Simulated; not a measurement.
# Li3Mg(111) (Fm-3m bulk, slab 11 Å thick): relaxation and tunnelling images, part 2 of 2

Aim: relax Li3Mg(111) (Fm-3m bulk, slab 11 Å thick), then simulate its STM images at several biases.

DFT PBE, scalar-relativistic, plane waves, PAW. The steps go on from the part before.

**3. Densities by energy window**

The windows are in eV from the zero of bias; a denser mesh resolves them.

File input.yaml:

```yaml
crystal:
  lattice:
    - [4.8491654, 0.0, 0.0]
    - [-2.4245827, 4.19950043, 0.0]
    - [0.0, 0.0, 30.8881491058]
  atoms:
    - { symbol: Li, position: [0.3333333331, 0.6666666662, 0.3237487609] }
    - { symbol: Li, position: [0.0, 0.0, 0.3557944373] }
    - { symbol: Mg, position: [0.6666666669, 0.3333333331, 0.3878401231] }
    - { symbol: Li, position: [0.3333333331, 0.6666666662, 0.4198857996] }
    - { symbol: Li, position: [0.0, 0.0, 0.451931476] }
    - { symbol: Li, position: [0.6666666669, 0.3333333331, 0.4839771618] }
    - { symbol: Mg, position: [0.3333333331, 0.6666666662, 0.5188976302] }
    - { symbol: Li, position: [0.0, 0.0, 0.5451049573] }
    - { symbol: Li, position: [0.6666666669, 0.3333333331, 0.5813645054] }
    - { symbol: Li, position: [0.3333333331, 0.6666666662, 0.6173456503] }
    - { symbol: Mg, position: [0.0, 0.0, 0.6379237392] }
    - { symbol: Li, position: [0.6666666669, 0.3333333331, 0.6777140785] }
basis:
  ecutwfc: 420
  fft_grid_basis: typed
kpoints:
  mp_grid: { grid: [18, 18, 1] }
hamiltonian:
  xc: pbe
scf:
  occupations: { method: gaussian, width: 0.1 }
output:
  forces: true
  eigenvalues: true
  band_densities:
    - { e_range: [-2.0, -1.0] }
    - { e_range: [-1.0, -0.5] }
    - { e_range: [-0.5, -0.25] }
    - { e_range: [-0.25, 0.0] }
    - { e_range: [0.0, 0.25] }
    - { e_range: [0.25, 0.5] }
    - { e_range: [0.5, 1.0] }
    - { e_range: [1.0, 1.5] }
  band_residual_tolerance: 1.0e-05
  write_potential: true
  elf: true
  write_density: true
  volumetric_format: npy
efield:
  axis: 3
  dipole_correction: true
  ramp_width: 0.04
checkpoint:
  read: start.run
  write: ck
  compress: false
  write_wavefunctions: false
  write_every: 100000
```

On the command line:

```
$ dft run input.yaml --threads 1 --pin off --max-ram 2211MiB --backend cpu --events-out ev --progress --plain --runs-dir out
```

Log:

```text
Warning: RAYON_NUM_THREADS=1 ignored (pool sized by the plan → 1); use --threads N
Engine: dft, aarch64-unknown-linux-gnu
Pseudopotentials: kind: paw
Pseudopotential: Li, paw, valence charge 3, recommended cutoff 420 eV (normal), Li.paw
Pseudopotential: Mg, paw, valence charge 10, recommended cutoff 420 eV (normal), Mg.paw
Functional definition: PBE
  parameter kappa = 0.804
  parameter beta = 0.06672455060314922
  exchange = pbe_x(kappa = kappa, mu = beta*pi^2/3)
  correlation = pbe_c(beta = beta)
Crystal: 12 atoms, lattice volume = 629.008 Å³
Basis set: ecut = 420 eV, 12229 PW (Γ), exchange–correlation on 72×72×432 points (8 copies of the dense FFT grid, shifted against one another)
Bands: 41, of which v1, the nominal top of the filled ones, is band 29 counted from 1 (28 counted from 0)
Symmetry: 6 space group operations
Space group: P3m1 (ITA 156), of the structure as read, at distance tolerance 8.6e-5 Å
k-points: 37 of 324 (time reversal used)
Non-local potential: Li, projectors of the file, l = 0: 3, l = 1: 2, l = 2: 1
Non-local potential: Mg, projectors of the file, l = 0: 3, l = 1: 2, l = 2: 1
PAW form: soft (Blöchl's): semilocal exchange-correlation on the pseudo side does not see the compensation charge
PAW one-centre angular grid: Li, 110 points (default); XC on 64 Gauss nodes
PAW one-centre angular grid: Mg, 110 points (default); XC on 64 Gauss nodes
Initial density: read from a saved state, or passed on in memory by an earlier SCF of this step, an earlier step, the calling program or the single point that the run made first
Stability of the state it starts from, as read at its close in the unpolarized treatment: not read negative (Ritz values of 1 − χ₀K, real part plus size of imaginary part, from 1.1 to 2.4, by its mixing steps under the symmetry group of the SCF that read it)
Initial wavefunctions: pseudopotential atomic-orbital guess
Functional: x = pbe(κ = 0.804, μ = 0.2195149727645171), c = pbe(β = 0.06672455060314922)
iter 1 solved again at ethr=1.24e-5 eV; its pass at ethr=3.10e-3 eV (dr2=7.08e-3 eV) is discarded
SCF iter   1: F=—  HF=-7612.434527 eV  |F-HF|=—  |Δ(HF+E_count)|=         —  Δρ=2.08e-4  dr2=6.42e-3  ethr=1.24e-5  p=0.006 e·Å  D=1.75e-3 V/Å  ΔV_dip=-0.05 eV  dr2_dipole=8.80e-4  V_vac-E_F(+/−)=2.90/2.95 eV  ⟨swp⟩=2.7  Hψ=11900  notcnv=0
efield: sawtooth ramp at fractional position 0.9800 (handed on by an earlier solve), width 0.0400; the density the first Hamiltonian is built on has a dipole p = 0.006 e·Å; the dipole correction subtracts the counter field D = 1.75e-3 V/Å, which shifts the + side's vacuum level by -0.05 eV against the − side's; the planar-averaged density in the ramp window peaks in size at 3.7e-7 e/Å³
preconditioner: auto → LDOS  [metal: Δε(μ)=0.029 eV  Ē_g=3.962 eV  σ=0.100 eV  W_gap=0.16  n_scr=82 (ndim 8)  ℏωp=5.7 eV  f_vac=0.537  D(μ)=6.85/eV (n_scr^D=12)  β→1.0]
SCF iter   2: F=—  HF=-7612.434178 eV  |F-HF|=—  |Δ(HF+E_count)|=   3.50e-4  Δρ=6.42e-5  dr2=6.84e-5  ethr=1.13e-5  p=0.006 e·Å  D=1.58e-3 V/Å  ΔV_dip=-0.05 eV  dr2_dipole=4.19e-8  V_vac-E_F(+/−)=2.90/2.94 eV  ⟨swp⟩=1.0  Hψ=1517  notcnv=0
SCF iter   3: F=—  HF=-7612.434255 eV  |F-HF|=—  |Δ(HF+E_count)|=   7.78e-5  Δρ=1.86e-5  dr2=8.17e-6  ethr=1.20e-7  p=0.005 e·Å  D=1.57e-3 V/Å  ΔV_dip=-0.05 eV  dr2_dipole=3.73e-8  V_vac-E_F(+/−)=2.90/2.95 eV  ⟨swp⟩=2.0  Hψ=1777  notcnv=0
SCF iter   4: F=—  HF=-7612.434257 eV  |F-HF|=—  |Δ(HF+E_count)|=   1.27e-6  Δρ=6.28e-6  dr2=3.79e-7  ethr=1.43e-8  p=0.005 e·Å  D=1.53e-3 V/Å  ΔV_dip=-0.05 eV  dr2_dipole=3.05e-9  V_vac-E_F(+/−)=2.90/2.95 eV  ⟨swp⟩=2.2  Hψ=1903  notcnv=0
SCF iter   5: F=-7612.434257 eV  HF=-7612.434257 eV  |F-HF|=2.17e-8  |Δ(HF+E_count)|=   7.93e-8  Δρ=2.44e-6  dr2=5.56e-8  ethr=1.75e-10  p=0.005 e·Å  D=1.54e-3 V/Å  ΔV_dip=-0.05 eV  dr2_dipole=6.88e-9  V_vac-E_F(+/−)=2.90/2.95 eV  ⟨swp⟩=27.1  Hψ=13602  notcnv=0
SCF 1 converged in 5 iterations: F = -7612.434257 eV  dr2 = 5.56e-8
WARN: The output density's exchange-correlation potential varies sharply where the density is thin. Do not read a vacuum level from v_tot or v_xc, or from such a field of the output density. On a cell that repeats whose density bears no net charge and no dipole along the vacuum's axis use v_es (v_loc + v_h of the components); under efield.dipole_correction with no amplitude use v_es + v_field, which holds any external_charges[].barrier, or the levels of the report's work_function block, which leave it out; under a non-zero efield.amplitude the vacuum is tilted and has no level; on a cell that repeats and bears such a dipole with no correction it is tilted too, and efield.dipole_correction with no amplitude gives each side of its ramp a level where efield: is served; in a cell that repeats whose density bears a net charge (total_charge, or a fill off its count) it is curved and has none; of a slab under crystal.periodic whose density bears no net charge use v_es, which has a level on each side, short of where the two are joined; of another it falls or rises all the way out and has none; of a slab beside external_charges read slab_vacuum_level instead, which it has where they leave it neutral. The grid or the basis barely resolves most such structure, and the values can differ between equally converged runs; as a rule a tighter scf.convergence.dr2_threshold does not remove it. Where the density itself ripples (under the LDA too) a higher basis.ecutwfc lessens it. The files hold the spikes' plane waves up to the density's cutoff. Files: v_tot_of_output_density and the like, and their columns of v_z.tsv (output.write_potential); v_xc_of_output_density and the like, and their columns of v_comp_z.tsv (output.write_potential_components). Measured: with its Gaussian average of σ = 0.25 Å subtracted twice, the exchange-correlation potential is over 0.1 eV at 16 of the grid points where the equally averaged density (valence and model cores) is under 1e-3 e/Å³, and 0.160 eV at the most among them, at an averaged density of 1.9e-9 e/Å³. The input density's (outcome.potential() and, of a run that writes arrays, v_tot and v_xc) is over 0.1 eV, so measured, at 33 points of its own thin density, 0.251 eV at the most. See output.write_potential in the manual, Limitations
SCF converged after 5 iterations
Free energy (F): -7612.434257 eV
Harris-Foulkes:  -7612.434257 eV  (|F-HF|=2.17e-8)
Internal energy: -7612.399865 eV  (E = F + TS)
E sigma→0 (E₀):  -7612.417061 eV
Entropy (-TS):   -0.034392 eV (-2.866 meV/atom)
Fermi energy:    -0.816427 eV
Dipole field:    D = 0.001475 V/Å  (p = 0.005128 e·Å, saw-weighted, corrected)
Work function:   Φ+ = 2.9011 eV   Φ− = 2.9467 eV
Levels:          The Fermi level and band energies are counted from a zero that moves with the ramp; work functions are not
--- Per-component energies (eV) ---
  E_band       = -2137.332045
  E_kinetic    = 413.230210
  E_local      = -35629.452253  (includes V_loc(G=0)·N_el)
  E_nonlocal   = -11.257305
  E_hartree    = 16757.094686
  E_xc         = -174.023184
  E_vxc        = -224.182876  (∫ρ·V_xc dr)
  E_paw        = -1067.220659  (= ΣΔE_a)
  E_vpaw       = -199.853142  (= ΣTr[D̂ρ^β])
  E_aug_tail   = 0.000082  (compensation charges beyond the density's cutoff)
  E_efield     = 0.000004  (sawtooth field / dipole correction)
  E_vefield    = -0.014446  (∫n·V_field dr)
  E_ewald      = 12099.228553
  E_smearing   = -0.034392  (= −TS)
  E_closure    = 0.000000  (closes the sum)
  Σ components = -7612.434257   (vs F -7612.434257, Δ=0.00e0)
--- Forces (eV/Å), atoms counted from 1 ---
  atom   1  Li     0.00000000     0.00000000     0.07935726
  atom   2  Li     0.00000000    -0.00000000     0.13780438
  atom   3  Mg    -0.00000000    -0.00000000    -0.16449930
  atom   4  Li     0.00000000     0.00000000     0.00423665
  atom   5  Li    -0.00000000    -0.00000000    -0.02481646
  atom   6  Li     0.00000000    -0.00000000     0.01226896
  atom   7  Mg    -0.00000000    -0.00000000    -0.01933792
  atom   8  Li     0.00000000     0.00000000     0.01210945
  atom   9  Li     0.00000000     0.00000000    -0.02201860
  atom  10  Li     0.00000000    -0.00000000    -0.00537883
  atom  11  Mg     0.00000000    -0.00000000    -0.00283306
  atom  12  Li     0.00000000     0.00000000    -0.00686199
  max |Σ_I F_I| component: 3.05e-5 eV/Å
--- Band table (eV; the first three rows and the last of 37) ---
  k-point 0: bands = ["-76.9152", "-76.7660", "-76.7275", "-48.3258", "-48.2100", "-47.5299", "-47.1927", "-47.1653", "-47.1025", "-47.1011", "-47.0903", "-47.0808", "-43.6852", "-43.6643", "-43.6643", "-43.5213", "-43.5201", "-43.5201", "-43.4831", "-43.4831", "-43.4798", "-5.3511", "-4.9235", "-4.2116", "-2.5416", "-1.5553", "-0.3692", "0.7010", "1.1985", "1.1985", "1.2811", "1.2811", "1.6910", "1.6910", "1.7121", "1.7993", "1.7993", "2.0130", "2.5864", "2.5864", "2.6550"]
  k-point 1: bands = ["-76.9152", "-76.7660", "-76.7275", "-48.3258", "-48.2100", "-47.5299", "-47.1927", "-47.1653", "-47.1025", "-47.1011", "-47.0904", "-47.0808", "-43.6852", "-43.6643", "-43.6643", "-43.5213", "-43.5201", "-43.5201", "-43.4831", "-43.4831", "-43.4798", "-5.3299", "-4.9023", "-4.1904", "-2.5216", "-1.5350", "-0.3511", "0.7066", "0.7291", "0.8124", "1.2254", "1.3170", "1.6044", "1.7224", "1.7271", "1.9764", "2.1055", "2.1445", "2.2032", "2.3180", "2.6852"]
  k-point 2: bands = ["-76.9152", "-76.7660", "-76.7275", "-48.3258", "-48.2100", "-47.5299", "-47.1926", "-47.1653", "-47.1025", "-47.1009", "-47.0906", "-47.0809", "-43.6852", "-43.6643", "-43.6643", "-43.5213", "-43.5202", "-43.5201", "-43.4831", "-43.4831", "-43.4798", "-5.2665", "-4.8387", "-4.1269", "-2.4619", "-1.4749", "-0.3016", "0.1567", "0.4362", "0.5601", "0.8296", "0.9472", "1.4797", "1.7563", "1.8457", "1.8640", "2.1032", "2.2418", "2.2741", "2.7167", "2.7449"]
  k-point 36: bands = ["-76.9152", "-76.7660", "-76.7275", "-48.3258", "-48.2100", "-47.5299", "-47.1919", "-47.1649", "-47.1029", "-47.0965", "-47.0953", "-47.0812", "-43.6852", "-43.6643", "-43.6643", "-43.5213", "-43.5202", "-43.5202", "-43.4831", "-43.4831", "-43.4798", "-3.3994", "-3.2937", "-3.2866", "-2.3911", "-2.3387", "-2.1553", "-1.5401", "-1.5312", "-1.5106", "-0.5587", "-0.4980", "-0.2067", "0.3629", "1.4225", "1.5609", "2.3569", "2.4256", "2.9148", "3.6287", "3.6574"]
--- Band densities, each state counted as filled ---
  window                                       electrons  max residual (eV)  cut levels
  e_range: [-2, -1]                             3.506173             2.1e-9           0
  e_range: [-1, -0.5]                           2.635802             3.3e-9           0
  e_range: [-0.5, -0.25]                        1.462963             3.3e-9           0
  e_range: [-0.25, 0]                           1.314815             4.8e-9           0
  e_range: [0, 0.25]                            1.907407             3.9e-6           0
  e_range: [0.25, 0.5]                          1.475309             3.3e-6           0
  e_range: [0.5, 1]                             2.827160             3.5e-6           0
  e_range: [1, 1.5]                             2.012346             3.2e-6           0
```

Wall time 1.9 min (1 thread of Arm Neoverse V2, shared host); peak memory 1 GiB.

This gives work function 2.90 eV (top face), 2.95 eV (bottom face); dipole along +c 0.005 e·Å per cell.

band_densities.tsv:

```
# window	n_electrons	max_residual_ev	n_cut_levels
# fermi_ev = -0.816427
# range_zeros_ev = -0.816427
# range_zeros_ev: from where a range's energies are measured, in spin up and in spin down where the run solves two channels
e_range_-2_-1	3.506173	2.078e-9	0
e_range_-1_-0.5	2.635802	3.288e-9	0
e_range_-0.5_-0.25	1.462963	3.266e-9	0
e_range_-0.25_0	1.314815	4.785e-9	0
e_range_0_0.25	1.907407	3.885e-6	0
e_range_0.25_0.5	1.475309	3.284e-6	0
e_range_0.5_1	2.827160	3.510e-6	0
e_range_1_1.5	2.012346	3.177e-6	0
```

**4. Simulated images**

Simulated STM (Tersoff–Hamann, s-wave tip, no tip–sample forces).

Images at several biases, each described by its contrast.

| bias | set point (e/Å³) | corrugation | brightest over |
| --- | --- | --- | --- |
| −2.00 V | 8.6 × 10⁻⁴ | 6 pm | hollow sites |
| −1.00 V | 7.1 × 10⁻⁴ | 6 pm | top Li atoms |
| −0.50 V | 3.8 × 10⁻⁴ | 5 pm | bridge points between Li atoms |
| −0.25 V | 1.8 × 10⁻⁴ | 7 pm | Li atoms about 1.9 Å below slab's top atoms |
| +0.25 V | 2.8 × 10⁻⁴ | 45 pm | Mg atoms about 1.2 Å below slab's top atoms |
| +0.50 V | 6.0 × 10⁻⁴ | 31 pm | Mg atoms about 1.2 Å below slab's top atoms |
| +1.00 V | 1.8 × 10⁻³ | 40 pm | Mg atoms about 1.2 Å below slab's top atoms |
| +1.50 V | 2.4 × 10⁻³ | 50 pm | Mg atoms about 1.2 Å below slab's top atoms |

The slab has states at the Fermi level, though not all of them need reach the top face. Its work function (top face) is 2.90 eV.

Constant-current image at a set point of 7.5 × 10⁻⁵ e/Å³, bias −0.25 V (filled states), over one surface cell. Columns run along a, rows up along b; exposed atoms at Li (0.67, 0.33), Mg (1.00, 0.00), Li (0.33, 0.67).

Values in pm, 9 rows by 11 columns:
```
2.93 3.31 4.02 5.03 5.43 5.59 5.54 5.26 4.39 3.64 3.07
3.66 4.45 5.38 6.48 6.82 6.82 6.48 5.81 4.45 3.66 3.36
4.28 5.24 6.19 7.10 7.28 7.10 6.57 5.73 4.28 3.65 3.65
4.84 5.98 6.82 7.36 7.28 6.82 5.98 4.84 3.33 3.12 3.73
4.97 6.08 6.69 6.83 6.45 5.59 4.26 2.75 1.55 2.12 3.49
4.84 5.55 5.81 5.55 4.84 3.56 1.90 0.51 0.51 1.90 3.56
4.52 4.86 4.92 4.52 3.73 2.44 1.01 0.17 1.01 2.44 3.73
3.66 3.63 3.66 3.56 3.12 2.44 1.90 1.90 2.79 3.38 3.65
2.93 3.03 3.44 4.08 4.26 4.27 4.26 4.27 4.08 3.68 3.21
```

The brightest spots lie over the Li atoms about 1.9 Å below the slab's top atoms; the darkest points are over the top Li atoms. The corrugation is 7 pm at a mean tip height of 3.0 Å. So weak a contrast depends on the k-mesh and on the tip.

Constant-current image at a set point of 2.8 × 10⁻⁴ e/Å³, bias +0.25 V (empty states), over one surface cell. Columns run along a, rows up along b; exposed atoms at Li (0.67, 0.33), Mg (1.00, 0.00), Li (0.33, 0.67).

Values in pm, 9 rows by 11 columns:
```
44.97 43.21 39.23 30.26 24.28 21.00 22.15 27.09 36.54 41.48 44.37
40.54 37.45 32.70 24.78 21.42 21.42 24.78 29.98 37.45 40.54 41.62
34.99 31.63 27.27 21.35 19.90 21.35 25.03 29.52 34.99 36.79 36.79
25.06 23.38 21.42 19.56 19.90 21.42 23.38 25.06 26.38 26.51 26.10
19.90 21.83 22.75 22.94 22.39 21.00 18.53 15.37 12.58 13.94 16.98
25.06 28.57 29.98 28.57 25.06 19.18 11.16  3.37  3.37 11.16 19.18
31.69 34.66 35.24 31.69 26.10 17.85  8.00  1.26  8.00 17.85 26.10
40.54 41.79 40.54 33.94 26.51 17.85 11.16 11.16 22.20 30.48 36.79
44.97 44.35 41.34 32.80 25.67 19.91 18.53 22.42 32.80 38.98 43.14
```

The brightest spots lie over the Mg atoms about 1.2 Å below the slab's top atoms; the darkest points are over the top Li atoms. The corrugation is 45 pm at a mean tip height of 2.5 Å.

**5. Decay, spin and depth**

Decay of the current with height.

Near 4 Å the plane average falls as exp(−1.87 z/Å), a factor of 6.5 per ångström, which gives an apparent barrier of 3.3 eV (0.952 eV Å² times the slope squared). The vacuum level lies 2.90 eV above zero bias.

Shares of each window's states by atomic plane (%), top plane first:

```csv
window (eV),states,1 Li,2 Mg,3 Li,4 Li,5 Li,6 Mg,7 Li,8 Li
-2 to -1,3.51,7,8,6,8,9,7,8,9
-1 to -0.5,2.64,11,9,7,9,8,7,8,8
-0.5 to -0.25,1.46,11,8,7,10,8,7,8,8
-0.25 to +0,1.31,11,8,7,9,8,8,8,7
+0 to +0.25,1.91,13,8,6,10,7,7,7,7
+0.25 to +0.5,1.48,12,9,8,8,8,7,7,7
+0.5 to +1,2.83,15,8,7,7,7,6,7,7
+1 to +1.5,2.01,13,8,6,5,6,5,6,6
```

**6. Results**

This closing draws on all 2 parts.

| quantity | value |
| --- | --- |
| work function, top face | 2.90 eV |
| gap of the slab on its mesh | none (metal) |
| corrugation at −0.25 V, tip 3.0 Å up | 7 pm |
| corrugation at +0.25 V, tip 2.5 Å up | 45 pm |

What this shows: At −0.25 V the brightest spots lie over the Li atoms about 1.9 Å below the slab's top atoms; the darkest points are over the top Li atoms. At +0.25 V the brightest spots lie over the Mg atoms about 1.2 Å below the slab's top atoms; the darkest points are over the top Li atoms. A real tip's own states and forces would change the contrast.
